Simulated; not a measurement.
# Ionising silicon step by step, Si to Si¹³⁺

Aim: the successive ionisation energies of silicon, each ion in the ground configuration that NIST lists, set against the tabulated values. Each value is a difference of total energies (Δ-SCF).

Program: a radial shooting solver on a logarithmic mesh, Libxc functionals. Level of theory: scalar-relativistic Kohn-Sham, exchange-only LDA, spin-polarised, spherical densities, point nucleus; open shells are filled with parallel spins first. These are calculated values, not measurements, unless marked.

**What was measured.**

From NIST Atomic Spectra Database: ionisation energy of Si 8.15168 eV; ionisation energy of Si⁺ 16.3458 eV; ionisation energy of Si²⁺ 33.493 eV; ionisation energy of Si³⁺ 45.1418 eV; ionisation energy of Si⁴⁺ 166.767 eV.

The runs below are set against these values where they give the same quantity.

**1. Starting point**

| Property | Result |
| --- | --- |
| element | silicon (Z = 14) |
| charges | 0 to 13 |
| first configuration | [Ne] 3s2 3p2 |
| last configuration | 1s1 |

The outer shells:

Si
```
[Ne] core
3s [↑↓]
3p [↑ ][↑ ][  ]
```

Si¹³⁺
```
1s [↑ ]
```

In the logs a row gives level, spin channel, occupation and eigenvalue; Etot, Ekin, Encl (electron-nucleus), Eh (Hartree) and Exc are energies, all in hartree; err is the last residual, it the number of iterations.

**2. Si, [Ne] 3s2 3p2**

Settings of this run:

```text
Z 14
configuration [Ne] 3s2 3p2
relativity scalar-relativistic
functional lda,
spin polarised
nucleus point
c 137.035999084
```

Standard output:

```text
1s      1   1.0000         -65.27178785
2s      1   1.0000          -5.03425684
2p      1   3.0000          -3.44985585
3s      1   1.0000          -0.38744466
3p      1   2.0000          -0.14327362
1s      2   1.0000         -65.26581834
2s      2   1.0000          -5.02641605
2p      2   3.0000          -3.43997802
3s      2   1.0000          -0.30876986
3p      2   0.0000          -0.06742803
Etot -287.8093017188794
Ekin 288.94438471979925
Encl -689.9394271698434
Eh 131.74526852449185
Exc -18.559527793327135
err 1.9899496209696696e-10
it 14
```

Highest occupied level: 3p up at -3.899 eV.

Radial moments (bohr):

| level | occupation | energy (eV) | <r> | outermost maximum (interpolated) | 90 % within | nodes |
| --- | --- | --- | --- | --- | --- | --- |
| 2s up | 1 | -136.99 | 0.5714 | 0.456 | 0.902 | 1 |
| 2s down | 1 | -136.78 | 0.5709 | 0.456 | 0.901 | 1 |
| 2p up | 3 | -93.875 | 0.5399 | 0.387 | 0.910 | 0 |
| 2p down | 3 | -93.607 | 0.5390 | 0.387 | 0.907 | 0 |
| 3s up | 1 | -10.543 | 2.173 | 1.79 | 3.33 | 2 |
| 3s down | 1 | -8.402 | 2.174 | 1.77 | 3.35 | 2 |
| 3p up | 2 | -3.899 | 2.820 | 2.17 | 4.50 | 1 |
| 3p down | 0 | -1.835 | 3.010 | 2.17 | 4.95 | 1 |

The radial density on a logarithmic grid:

| r (bohr) | 4πr²ρ (e/bohr) |
| --- | --- |
| 0.00357 | 0.2634 |
| 0.00525 | 0.5396 |
| 0.00770 | 1.082 |
| 0.0112 | 2.071 |
| 0.0165 | 3.841 |
| 0.0242 | 6.652 |
| 0.0355 | 10.43 |
| 0.0517 | 14.12 |
| 0.0759 | 15.79 |
| 0.111 | 13.76 |
| 0.164 | 10.28 |
| 0.238 | 10.44 |
| 0.350 | 13.77 |
| 0.514 | 12.82 |
| 0.754 | 6.454 |
| 1.10 | 2.176 |
| 1.61 | 1.781 |
| 2.37 | 1.566 |
| 3.48 | 0.6660 |
| 5.06 | 0.1373 |
| 7.43 | 0.01120 |

**3. Si⁺, [Ne] 3s2 3p1**

Settings of this run:

```text
Z 14
configuration [Ne] 3s2 3p1
relativity scalar-relativistic
functional lda,
spin polarised
nucleus point
c 137.035999084
```

Standard output:

```text
1s      1   1.0000         -65.62584120
2s      1   1.0000          -5.38084710
2p      1   3.0000          -3.79672531
3s      1   1.0000          -0.67851627
3p      1   1.0000          -0.41133602
1s      2   1.0000         -65.62196138
2s      2   1.0000          -5.37572881
2p      2   3.0000          -3.79028036
3s      2   1.0000          -0.62793839
3p      2   0.0000          -0.36135891
Etot -287.5361578993905
Ekin 288.67165258922716
Encl -685.0340974581806
Eh 127.16631407455274
Exc -18.340027104989886
err 6.093048520428798e-10
it 14
```

E(Si⁺) − E(Si) = 7.433 eV. 3p up is the highest filled level (-11.193 eV).

**4. Si²⁺, [Ne] 3s2**

Settings of this run:

```text
Z 14
configuration [Ne] 3s2
relativity scalar-relativistic
functional lda,
spin polarised
nucleus point
c 137.035999084
```

Standard output:

```text
1s      1   1.0000         -66.07024834
2s      1   1.0000          -5.80908175
2p      1   3.0000          -4.22552956
3s      1   1.0000          -1.00598431
1s      2   1.0000         -66.07024834
2s      2   1.0000          -5.80908175
2p      2   3.0000          -4.22552956
3s      2   1.0000          -1.00598431
Etot -286.9745935732309
Ekin 288.110557245679
Encl -678.8746200733037
Eh 121.88144650591877
Exc -18.09197725152491
err 4.526324062130151e-10
it 14
```

Removing an electron from Si⁺ costs 15.281 eV. Highest occupied level: 3s at -27.374 eV.

**5. Si³⁺, [Ne] 3s1**

Settings of this run:

```text
Z 14
configuration [Ne] 3s1
relativity scalar-relativistic
functional lda,
spin polarised
nucleus point
c 137.035999084
```

Standard output:

```text
1s      1   1.0000         -66.64510230
2s      1   1.0000          -6.36242039
2p      1   3.0000          -4.77993160
3s      1   1.0000          -1.45813498
1s      2   1.0000         -66.63730706
2s      2   1.0000          -6.35016419
2p      2   3.0000          -4.76691576
3s      2   0.0000          -1.30023801
Etot -285.79939441371334
Ekin 286.9325005514048
Encl -670.5498727996742
Eh 115.64959622203818
Exc -17.831618387482187
err 1.3961526111972967e-10
it 15
```

Removing an electron from Si²⁺ costs 31.979 eV. 3s up is the highest filled level (-39.678 eV).

**6. Si⁴⁺, [Ne]**

Settings of this run:

```text
Z 14
configuration [Ne]
relativity scalar-relativistic
functional lda,
spin polarised
nucleus point
c 137.035999084
```

Standard output:

```text
1s      1   1.0000         -67.28033180
2s      1   1.0000          -6.96177786
2p      1   3.0000          -5.38014684
1s      2   1.0000         -67.28033180
2s      2   1.0000          -6.96177786
2p      2   3.0000          -5.38014684
Etot -284.15367410212895
Ekin 285.28278269176974
Encl -661.1430204540661
Eh 109.22957881621
Exc -17.52301515604258
err 1.1723381670433939e-09
it 14
```

Removing an electron from Si³⁺ costs 44.782 eV. 2p is the highest filled level (-146.40 eV).

**7. Si⁵⁺, [He] 2s2 2p5**

Settings of this run:

```text
Z 14
configuration [He] 2s2 2p5
relativity scalar-relativistic
functional lda,
spin polarised
nucleus point
c 137.035999084
```

Standard output:

```text
1s      1   1.0000         -69.16816662
2s      1   1.0000          -8.42040649
2p      1   3.0000          -6.89425392
1s      2   1.0000         -69.09272223
2s      2   1.0000          -8.29229427
2p      2   2.0000          -6.75180508
Etot -278.09507571395466
Ekin 279.2217783536776
Encl -635.3673762439344
Eh 94.37741018341148
Exc -16.326888007109424
err 6.03902054493062e-10
it 14
```

E(Si⁵⁺) − E(Si⁴⁺) = 164.86 eV. Highest occupied level: 2p down at -183.73 eV.

**8. Si⁶⁺, [He] 2s2 2p4**

Settings of this run:

```text
Z 14
configuration [He] 2s2 2p4
relativity scalar-relativistic
functional lda,
spin polarised
nucleus point
c 137.035999084
```

Standard output:

```text
1s      1   1.0000         -71.22738644
2s      1   1.0000          -9.97468873
2p      1   3.0000          -8.52512770
1s      2   1.0000         -71.05858575
2s      2   1.0000          -9.68034830
2p      2   1.0000          -8.19376023
Etot -270.6275044387639
Ekin 271.74991688098487
Encl -607.1882859404104
Eh 79.97059548515419
Exc -15.159730864492534
err 2.146753165299451e-09
it 13
```

Ionisation energy of Si⁵⁺: 203.20 eV. Highest occupied level: 2p down at -222.96 eV.

**9. Si⁷⁺, [He] 2s2 2p3**

Settings of this run:

```text
Z 14
configuration [He] 2s2 2p3
relativity scalar-relativistic
functional lda,
spin polarised
nucleus point
c 137.035999084
```

Standard output:

```text
1s      1   1.0000         -73.45055178
2s      1   1.0000         -11.61960968
2p      1   3.0000         -10.26802438
1s      2   1.0000         -73.16066608
2s      2   1.0000         -11.08615677
2p      2   0.0000          -9.66118919
Etot -261.69922336622767
Ekin 262.8151649102691
Encl -576.6953727322439
Eh 66.27675665057791
Exc -14.095772194830845
err 2.66189999752228e-10
it 13
```

E(Si⁷⁺) − E(Si⁶⁺) = 242.95 eV. 2p up is the highest filled level (-279.41 eV).

**10. Si⁸⁺, [He] 2s2 2p2**

Settings of this run:

```text
Z 14
configuration [He] 2s2 2p2
relativity scalar-relativistic
functional lda,
spin polarised
nucleus point
c 137.035999084
```

Standard output:

```text
1s      1   1.0000         -75.80390701
2s      1   1.0000         -13.23456051
2p      1   2.0000         -11.98613509
1s      2   1.0000         -75.58486204
2s      2   1.0000         -12.82576118
2p      2   0.0000         -11.51474425
Etot -250.57880240890447
Ekin 251.684363592103
Encl -543.0956039510037
Eh 53.319943266351906
Exc -12.487505316355717
err 1.674536645689763e-09
it 13
```

E(Si⁸⁺) − E(Si⁷⁺) = 302.60 eV. Highest occupied level: 2p up at -326.16 eV.

**11. Si⁹⁺, [He] 2s2 2p1**

Settings of this run:

```text
Z 14
configuration [He] 2s2 2p1
relativity scalar-relativistic
functional lda,
spin polarised
nucleus point
c 137.035999084
```

Standard output:

```text
1s      1   1.0000         -78.30026825
2s      1   1.0000         -14.89642316
2p      1   1.0000         -13.76423221
1s      2   1.0000         -78.17361128
2s      2   1.0000         -14.65315123
2p      2   0.0000         -13.47998603
Etot -237.70800518722294
Ekin 238.79978539989003
Encl -507.1393403160762
Eh 41.56470373737233
Exc -10.933154008409106
err 1.6099051830962389e-09
it 13
```

Ionisation energy of Si⁸⁺: 350.23 eV. Highest occupied level: 2p up at -374.54 eV.

**12. Si¹⁰⁺, [He] 2s2**

Settings of this run:

```text
Z 14
configuration [He] 2s2 2p0 3s0
relativity scalar-relativistic
functional lda,
spin polarised
nucleus point
c 137.035999084
```

Standard output:

```text
1s      1   1.0000         -80.92066593
2s      1   1.0000         -16.56516424
2p      1   0.0000         -15.55363907
3s      1   0.0000          -6.62445250
1s      2   1.0000         -80.92066593
2s      2   1.0000         -16.56516424
2p      2   0.0000         -15.55363907
3s      2   0.0000          -6.62445250
Etot -223.04671074768393
Ekin 224.12095923655528
Encl -468.90100734934293
Eh 31.245906937111137
Exc -9.512569572007402
err 2.6322821044112478e-11
it 13
```

E(Si¹⁰⁺) − E(Si⁹⁺) = 398.95 eV. Highest occupied level: 2s at -450.76 eV.

**13. Si¹¹⁺, [He] 2s1**

Settings of this run:

```text
Z 14
configuration [He] 2s1
relativity scalar-relativistic
functional lda,
spin polarised
nucleus point
c 137.035999084
```

Standard output:

```text
1s      1   1.0000         -83.48536366
2s      1   1.0000         -18.43657512
1s      2   1.0000         -83.34369884
2s      2   0.0000         -17.67083551
Etot -205.78883115406998
Ekin 206.80325918322072
Encl -427.48484313465906
Eh 23.338413889684823
Exc -8.445661092316477
err 2.636932115630109e-10
it 13
```

E(Si¹¹⁺) − E(Si¹⁰⁺) = 469.61 eV. 2s up is the highest filled level (-501.68 eV).

**14. Si¹²⁺, [He]**

Settings of this run:

```text
Z 14
configuration [He] 2s0 2p0
relativity scalar-relativistic
functional lda,
spin polarised
nucleus point
c 137.035999084
```

Standard output:

```text
1s      1   1.0000         -86.01179398
2s      1   0.0000         -19.59490395
2p      1   0.0000         -18.90747048
1s      2   1.0000         -86.01179398
2s      2   0.0000         -19.59490395
2p      2   0.0000         -18.90747048
Etot -186.63224853634915
Ekin 187.5792194097994
Encl -383.9422465415456
Eh 17.04760156102214
Exc -7.316822965625082
err 4.176220714969163e-10
it 12
```

Removing an electron from Si¹¹⁺ costs 521.28 eV. 1s is the highest filled level (-2340.5 eV).

**15. Si¹³⁺, 1s1**

Settings of this run:

```text
Z 14
configuration 1s1
relativity scalar-relativistic
functional lda,
spin polarised
nucleus point
c 137.035999084
```

Standard output:

```text
1s      1   1.0000         -94.51105276
Etot -97.6342897361122
Ekin 98.14605900010267
Encl -196.4016024480814
Eh 4.374228607055599
Exc -3.7529748951890536
err 7.189855444864372e-10
it 8
```

Removing an electron from Si¹²⁺ costs 2421.8 eV. Highest occupied level: 1s up at -2571.8 eV.

**16. All runs together**

```csv
species,configuration,Δ-SCF (eV),−ε(HOMO) (eV),NIST (eV),error (%)
Si,[Ne] 3s2 3p2,7.433,3.899,8.152 (exp.),-8.8
Si⁺,[Ne] 3s2 3p1,15.281,11.193,16.346 (exp.),-6.5
Si²⁺,[Ne] 3s2,31.979,27.374,33.493 (exp.),-4.5
Si³⁺,[Ne] 3s1,44.782,39.678,45.142 (exp.),-0.8
Si⁴⁺,[Ne],164.86,146.40,166.77 (exp.),-1.1
Si⁵⁺,[He] 2s2 2p5,203.20,183.73,205.28 (semi-emp.),-1.0
Si⁶⁺,[He] 2s2 2p4,242.95,222.96,246.57 (semi-emp.),-1.5
Si⁷⁺,[He] 2s2 2p3,302.60,279.41,303.59 (semi-emp.),-0.3
Si⁸⁺,[He] 2s2 2p2,350.23,326.16,351.3 (semi-emp.),-0.3
Si⁹⁺,[He] 2s2 2p1,398.95,374.54,401.38 (semi-emp.),-0.6
Si¹⁰⁺,[He] 2s2,469.61,450.76,476.27 (semi-emp.),-1.4
Si¹¹⁺,[He] 2s1,521.28,501.68,523.42 (theory),-0.4
Si¹²⁺,[He],2421.8,2340.5,2437.7 (theory),-0.7
Si¹³⁺,1s1,2656.8,2571.8,2673.2 (theory),-0.6
```

Reference values: NIST Atomic Spectra Database (exp. measured, semi-emp. semi-empirical, theory a theoretical value adopted there). The steepest step, after dividing by the final charge, comes at Si¹²⁺ in [He], where the value goes from 521.28 to 2421.8 eV. There the highest level belongs to another shell. Against the measured or semi-empirical entries the Δ-SCF values err by -2.4 % on average (signed), at worst -8.8 % (Si). Minus the highest eigenvalue gives 52 to 97 % of the Δ-SCF value along the ladder. Open shells are spherical and high-spin; term and fine-structure splittings are not resolved.

Time and hardware: 14 timed runs behind this took 0.01 to 2.8 s of wall time each (median 0.06 s), on one thread (processor not recorded).
